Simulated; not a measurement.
# CH₆ClFSi₂: single points with varied inputs, part 2 of 2

Gaussian basis; the settings change from run to run.

### 7 B3LYP5/def2-SVP

The input, in.yaml:

```yaml
crystal:
  periodic: [false, false, false]
  atoms:
    - {symbol: F, position_ang: [-2.790409, -0.889636, 0.264569]}
    - {symbol: Si, position_ang: [-1.446065, -0.535567, -0.530686]}
    - {symbol: C, position_ang: [-0.153592, 0.021346, 0.680737]}
    - {symbol: Si, position_ang: [1.500193, 0.473533, -0.040408]}
    - {symbol: Cl, position_ang: [2.776852, 1.058731, 1.464110]}
    - {symbol: H, position_ang: [-1.770733, 0.539855, -1.499048]}
    - {symbol: H, position_ang: [-1.015554, -1.760982, -1.246767]}
    - {symbol: H, position_ang: [0.003174, -0.778389, 1.413552]}
    - {symbol: H, position_ang: [-0.537587, 0.892653, 1.223357]}
    - {symbol: H, position_ang: [1.378683, 1.608335, -0.986057]}
    - {symbol: H, position_ang: [2.120338, -0.686879, -0.722760]}
basis:
  gaussian: {orbitals: def2-SVP}
hamiltonian: {xc: {name: B3LYP5}}
output: {forces: true}
```

Started as:

```bash
> dft run in.yaml --threads 4 --pin off --events-out ev --progress --plain --max-ram 10444MiB
```

The program printed (excerpt; [...] marks lines left out):

```text
Functional definition: B3LYP5
  name "B3LYP5"
  cite "Stephens, Devlin, Chabalowski & Frisch, J. Phys. Chem. 98, 11623 (1994) doi:10.1021/j100096a001"
  cite "Becke, Phys. Rev. A 38, 3098 (1988) doi:10.1103/PhysRevA.38.3098"
  cite "Lee, Yang & Parr, Phys. Rev. B 37, 785 (1988) doi:10.1103/PhysRevB.37.785"
  cite "Vosko, Wilk & Nusair, Can. J. Phys. 58, 1200 (1980) doi:10.1139/p80-159"
[...]
1073 factors; integrals over basis functions are off by at most 1.2e-3 eV
[...]
mean field -32115.55564925 eV, -1180.2249014045 hartree, gradient 3.5e-5 eV, S^2 0.000000; 0 other end points of the search recorded, 0 dependent functions left out
[...]
reference -32115.55592050 eV, -1180.2249113728 hartree; 33, 33 occupied and 79, 79 virtual orbitals, 1073 factors
Total energy: -32115.55592050 eV, -1180.2249113728 hartree
Atom 0 at    -2.790409    -0.889636     0.264569 Å, force    -0.916326    -0.240963     0.545008 eV/Å
Atom 1 at    -1.446065    -0.535567    -0.530686 Å, force     0.518270     0.106501    -0.588999 eV/Å
Atom 2 at    -0.153592     0.021346     0.680737 Å, force     0.003308    -0.016038    -0.146158 eV/Å
Atom 3 at     1.500193     0.473533    -0.040408 Å, force     0.084317    -0.004384    -0.274974 eV/Å
Atom 4 at     2.776852     1.058731     1.464110 Å, force     0.348908     0.159851     0.408608 eV/Å
Atom 5 at    -1.770733     0.539855    -1.499048 Å, force     0.004938     0.086174    -0.075593 eV/Å
Atom 6 at    -1.015554    -1.760982    -1.246767 Å, force     0.058867    -0.079798    -0.057077 eV/Å
Atom 7 at     0.003174    -0.778389     1.413552 Å, force     0.032151    -0.205650     0.213356 eV/Å
Atom 8 at    -0.537587     0.892653     1.223357 Å, force    -0.107214     0.224643     0.164719 eV/Å
Atom 9 at     1.378683     1.608335    -0.986057 Å, force    -0.039821     0.065069    -0.103704 eV/Å
Atom 10 at     2.120338    -0.686879    -0.722760 Å, force     0.012602    -0.095405    -0.085186 eV/Å
Dipole moment:     0.013831    -0.009219    -0.133406 e Å
```

It took 1.3 s on 4 threads of Arm Neoverse V2, shared host; peak memory 0.48 GiB.

Largest force 1.093 eV/Å, dipole 0.65 D.

### 8 wPBEh/6-31++G**

This run has density fitting with cc-pVTZ-jkfit.

in.yaml, as its differences from that of step 7:

```diff
@@ -15,4 +15,4 @@
 basis:
-  gaussian: {orbitals: def2-SVP}
-hamiltonian: {xc: {name: B3LYP5}}
+  gaussian: {orbitals: "6-31++G**", fitting: {mean_field: cc-pVTZ-jkfit}}
+hamiltonian: {xc: {name: wPBEh}}
 output: {forces: true}
```

The command is unchanged.

The program printed (excerpt; [...] marks lines left out):

```text
Functional definition: wPBEh
  name "wPBEh"
  cite "Heyd, Scuseria & Ernzerhof, J. Chem. Phys. 118, 8207 (2003) doi:10.1063/1.1564060"
  cite "Krukau, Vydrov, Izmaylov & Scuseria, J. Chem. Phys. 125, 224106 (2006) doi:10.1063/1.2404663"
  cite "Heyd & Scuseria, J. Chem. Phys. 120, 7274 (2004) doi:10.1063/1.1668634"
  cite "Ernzerhof & Perdew, J. Chem. Phys. 109, 3313 (1998) doi:10.1063/1.476928"
  cite "Perdew, Burke & Ernzerhof, Phys. Rev. Lett. 77, 3865 (1996) doi:10.1103/PhysRevLett.77.3865"
  parent pbe
[...]
701 factors; integrals over basis functions are off by at most 2.8e-1 eV
701 factors; integrals over basis functions are off by at most 5.1e-7 eV
[...]
mean field -32118.75130542 eV, -1180.3423396028 hartree, gradient 7.9e-5 eV, S^2 0.000000; 0 other end points of the search recorded, 0 dependent functions left out
[...]
Atom 1 at    -1.446065    -0.535567    -0.530686 Å, force     0.576153     0.129838    -0.545452 eV/Å
Atom 2 at    -0.153592     0.021346     0.680737 Å, force     0.010216     0.013927     0.099078 eV/Å
Atom 3 at     1.500193     0.473533    -0.040408 Å, force    -0.011827    -0.032576    -0.251236 eV/Å
Atom 4 at     2.776852     1.058731     1.464110 Å, force     0.183540     0.083150     0.206017 eV/Å
Atom 5 at    -1.770733     0.539855    -1.499048 Å, force    -0.003550     0.021292    -0.024577 eV/Å
Atom 6 at    -1.015554    -1.760982    -1.246767 Å, force     0.010835    -0.023829    -0.019539 eV/Å
Atom 7 at     0.003174    -0.778389     1.413552 Å, force    -0.009894    -0.032756     0.065626 eV/Å
Atom 8 at    -0.537587     0.892653     1.223357 Å, force    -0.031418     0.033689     0.058190 eV/Å
Atom 9 at     1.378683     1.608335    -0.986057 Å, force    -0.000230     0.028614    -0.020110 eV/Å
Atom 10 at     2.120338    -0.686879    -0.722760 Å, force     0.018116    -0.026726    -0.013681 eV/Å
Dipole moment:    -0.006007    -0.024028    -0.208341 e Å
```

Wall time 1.9 s (4 threads of Arm Neoverse V2, shared host); peak memory 0.48 GiB.

Largest force 0.887 eV/Å, dipole 1.01 D.

### 9 SVWN5/def2-SVPD

Set apart from the defaults: charge +1, multiplicity 2, atoms shaken by 0.08 Å.

The input, in.yaml:

```yaml
crystal:
  periodic: [false, false, false]
  atoms:
    - {symbol: F, position_ang: [-2.699963, -0.964560, 0.283039]}
    - {symbol: Si, position_ang: [-1.425054, -0.603896, -0.504886]}
    - {symbol: C, position_ang: [-0.154266, -0.109132, 0.615004]}
    - {symbol: Si, position_ang: [1.427416, 0.560629, -0.117590]}
    - {symbol: Cl, position_ang: [2.893710, 1.023875, 1.515420]}
    - {symbol: H, position_ang: [-1.827424, 0.597865, -1.468847]}
    - {symbol: H, position_ang: [-0.941444, -1.711202, -1.284220]}
    - {symbol: H, position_ang: [0.083306, -0.877426, 1.437426]}
    - {symbol: H, position_ang: [-0.492016, 1.050668, 1.254911]}
    - {symbol: H, position_ang: [1.439204, 1.569084, -0.951225]}
    - {symbol: H, position_ang: [2.113561, -0.704582, -0.724068]}
basis:
  gaussian: {orbitals: def2-SVPD}
total_charge: 1
magnetization: {spin_polarized: true, initial_magnetization: 1}
hamiltonian: {xc: {name: SVWN5}}
output: {forces: true}
```

Same command.

The program printed (excerpt; [...] marks lines left out):

```text
Functional definition: SVWN5
  name "SVWN5"
  cite "Dirac, Proc. Camb. Phil. Soc. 26, 376 (1930) doi:10.1017/S0305004100016108"
  cite "Slater, Phys. Rev. 81, 385 (1951) doi:10.1103/PhysRev.81.385"
  cite "Vosko, Wilk & Nusair, Can. J. Phys. 58, 1200 (1980) doi:10.1139/p80-159"
[...]
1470 factors; their error is unknown
[...]
mean field -31977.98362585 eV, -1175.1692227941 hartree, gradient 1.9e-5 eV, S^2 0.751357; 8 other end points of the search recorded, 0 dependent functions left out
[...]
reference -31977.98368288 eV, -1175.1692248900 hartree; 33, 32 occupied and 133, 134 virtual orbitals, 1470 factors
Total energy: -31977.98368288 eV, -1175.1692248900 hartree
Atom 0 at    -2.699963    -0.964560     0.283039 Å, force    -2.569732    -0.799459     1.585583 eV/Å
Atom 1 at    -1.425054    -0.603896    -0.504886 Å, force     0.341249     1.440588    -2.560537 eV/Å
Atom 2 at    -0.154266    -0.109132     0.615004 Å, force     1.230076     3.606309     3.504102 eV/Å
Atom 3 at     1.427416     0.560629    -0.117590 Å, force     1.498892    -4.039591     4.225842 eV/Å
Atom 4 at     2.893710     1.023875     1.515420 Å, force    -1.257536    -0.459933    -1.436224 eV/Å
Atom 5 at    -1.827424     0.597865    -1.468847 Å, force     0.241801    -0.580974     0.464270 eV/Å
Atom 6 at    -0.941444    -1.711202    -1.284220 Å, force     0.273181    -1.007361    -0.884098 eV/Å
Atom 7 at     0.083306    -0.877426     1.437426 Å, force    -0.440531     0.689115    -0.603779 eV/Å
Atom 8 at    -0.492016     1.050668     1.254911 Å, force     0.796279    -3.088939    -1.516164 eV/Å
Atom 9 at     1.439204     1.569084    -0.951225 Å, force    -0.134350     3.908124    -3.022786 eV/Å
Atom 10 at     2.113561    -0.704582    -0.724068 Å, force     0.020671     0.332121     0.243790 eV/Å
Dipole moment:     0.183603     0.122320    -0.360223 e Å
```

Wall time 5.5 s (4 threads of Arm Neoverse V2, shared host); peak memory 0.5 GiB.

Largest force 6.035 eV/Å, ⟨S²⟩ 0.751.

### 10 SVWN5/def2-TZVP

Options: charge +1, multiplicity 2, coordinates scaled by 1.25.

The input, in.yaml:

```yaml
crystal:
  periodic: [false, false, false]
  atoms:
    - {symbol: F, position_ang: [-3.488012, -1.112045, 0.330711]}
    - {symbol: Si, position_ang: [-1.807581, -0.669459, -0.663358]}
    - {symbol: C, position_ang: [-0.191990, 0.026682, 0.850921]}
    - {symbol: Si, position_ang: [1.875242, 0.591917, -0.050510]}
    - {symbol: Cl, position_ang: [3.471066, 1.323414, 1.830137]}
    - {symbol: H, position_ang: [-2.213416, 0.674819, -1.873810]}
    - {symbol: H, position_ang: [-1.269443, -2.201228, -1.558458]}
    - {symbol: H, position_ang: [0.003967, -0.972987, 1.766940]}
    - {symbol: H, position_ang: [-0.671984, 1.115816, 1.529196]}
    - {symbol: H, position_ang: [1.723354, 2.010419, -1.232571]}
    - {symbol: H, position_ang: [2.650422, -0.858599, -0.903450]}
basis:
  gaussian: {orbitals: def2-TZVP}
total_charge: 1
magnetization: {spin_polarized: true, initial_magnetization: 1}
hamiltonian: {xc: {name: SVWN5}}
output: {forces: true}
```

Same command.

The program printed (excerpt; [...] marks lines left out):

```text
Functional definition: SVWN5
  name "SVWN5"
  cite "Dirac, Proc. Camb. Phil. Soc. 26, 376 (1930) doi:10.1017/S0305004100016108"
  cite "Slater, Phys. Rev. 81, 385 (1951) doi:10.1103/PhysRev.81.385"
  cite "Vosko, Wilk & Nusair, Can. J. Phys. 58, 1200 (1980) doi:10.1139/p80-159"
[...]
1360 factors; their error is unknown
[...]
mean field -31985.21451896 eV, -1175.4349532146 hartree, gradient 2.2e-6 eV, S^2 0.752420; 10 other end points of the search recorded, 0 dependent functions left out
[...]
reference -31985.21457053 eV, -1175.4349551098 hartree; 33, 32 occupied and 176, 177 virtual orbitals, 1360 factors
Total energy: -31985.21457053 eV, -1175.4349551098 hartree
Atom 0 at    -3.488012    -1.112045     0.330711 Å, force     4.357033     1.182496    -2.263779 eV/Å
Atom 1 at    -1.807581    -0.669459    -0.663358 Å, force    -2.030918    -0.683567    -0.081929 eV/Å
Atom 2 at    -0.191990     0.026682     0.850921 Å, force    -0.214628     0.259491     2.907187 eV/Å
Atom 3 at     1.875242     0.591917    -0.050510 Å, force     0.224035    -0.031885    -0.911642 eV/Å
Atom 4 at     3.471066     1.323414     1.830137 Å, force    -1.995395    -0.883022    -2.074910 eV/Å
Atom 5 at    -2.213416     0.674819    -1.873810 Å, force     0.566194    -1.904098     2.077560 eV/Å
Atom 6 at    -1.269443    -2.201228    -1.558458 Å, force    -0.794381     2.238995     1.623755 eV/Å
Atom 7 at     0.003967    -0.972987     1.766940 Å, force    -0.626868     2.994019    -2.785453 eV/Å
Atom 8 at    -0.671984     1.115816     1.529196 Å, force     1.409555    -3.293562    -2.070336 eV/Å
Atom 9 at     1.723354     2.010419    -1.232571 Å, force     0.222140    -2.011274     2.027523 eV/Å
Atom 10 at     2.650422    -0.858599    -0.903450 Å, force    -1.116767     2.132407     1.552025 eV/Å
Dipole moment:     0.370550     0.049403    -0.662684 e Å
```

Run time: 8 s. Hardware: 4 threads of Arm Neoverse V2, shared host; peak memory 0.56 GiB.

Largest force 5.050 eV/Å, ⟨S²⟩ 0.752.

### 11 All runs side by side

| level | charge | multiplicity | geometry | functions | energy (eV) | time |
| --- | --- | --- | --- | --- | --- | --- |
| PBEsol/def2-TZVP | 1 | 2 | relaxed | 209 | -32046.854 | 18 s |
| CAM-B3LYP/ANO-RCC-VTZP | 0 | 1 | relaxed | 246 | -32210.636 | 14 s |
| wB97X-V/cc-pVTZ-DK | 0 | 1 | relaxed | 246 | -32204.766 | 28 s |
| PBEsol/aug-pcseg-2 | 0 | 1 | relaxed | 380 | -32057.920 | 4.8 s |
| BHLYP/def2-TZVP | 0 | 1 | relaxed | 209 | -32134.550 | 13 s |
| B3LYP5/def2-SVP | 0 | 1 | relaxed | 112 | -32115.556 | 1.3 s |
| wPBEh/6-31++G** | 0 | 1 | relaxed | 143 | -32118.751 | 1.9 s |
| SVWN5/def2-SVPD | 1 | 2 | shaken | 166 | -31977.984 | 5.5 s |
| SVWN5/def2-TZVP | 1 | 2 | scaled | 209 | -31985.215 | 8 s |

### 12 What came out

What follows sums up all 2 parts.

```
                                         quantity                     value
                                             runs                         9
                                         quickest    B3LYP5/def2-SVP, 1.3 s
                                          slowest  wB97X-V/cc-pVTZ-DK, 28 s
spread of total energies, same state and geometry                  152.7 eV
                  dipole, same state and geometry            0.65 to 1.01 D
```

In words: Run time spans a factor of 22, from B3LYP5/def2-SVP to wB97X-V/cc-pVTZ-DK. The jobs differ in tasks and options as well as level. Total energies at one charge and spin differ by 153 eV between levels, so only differences within one level mean anything. Some of these runs are scalar-relativistic and others not, which shifts the totals of all-electron atoms past neon by eV; core potentials, where a basis has them, take the core out of the total altogether. At the PBE0-D4/def2-TZVP geometry and in the same state, runs without warnings or point charges leave forces up to 1.09 eV/Å (B3LYP5/def2-SVP). At that geometry and state the dipole changes by 56 % between the lowest and highest value.
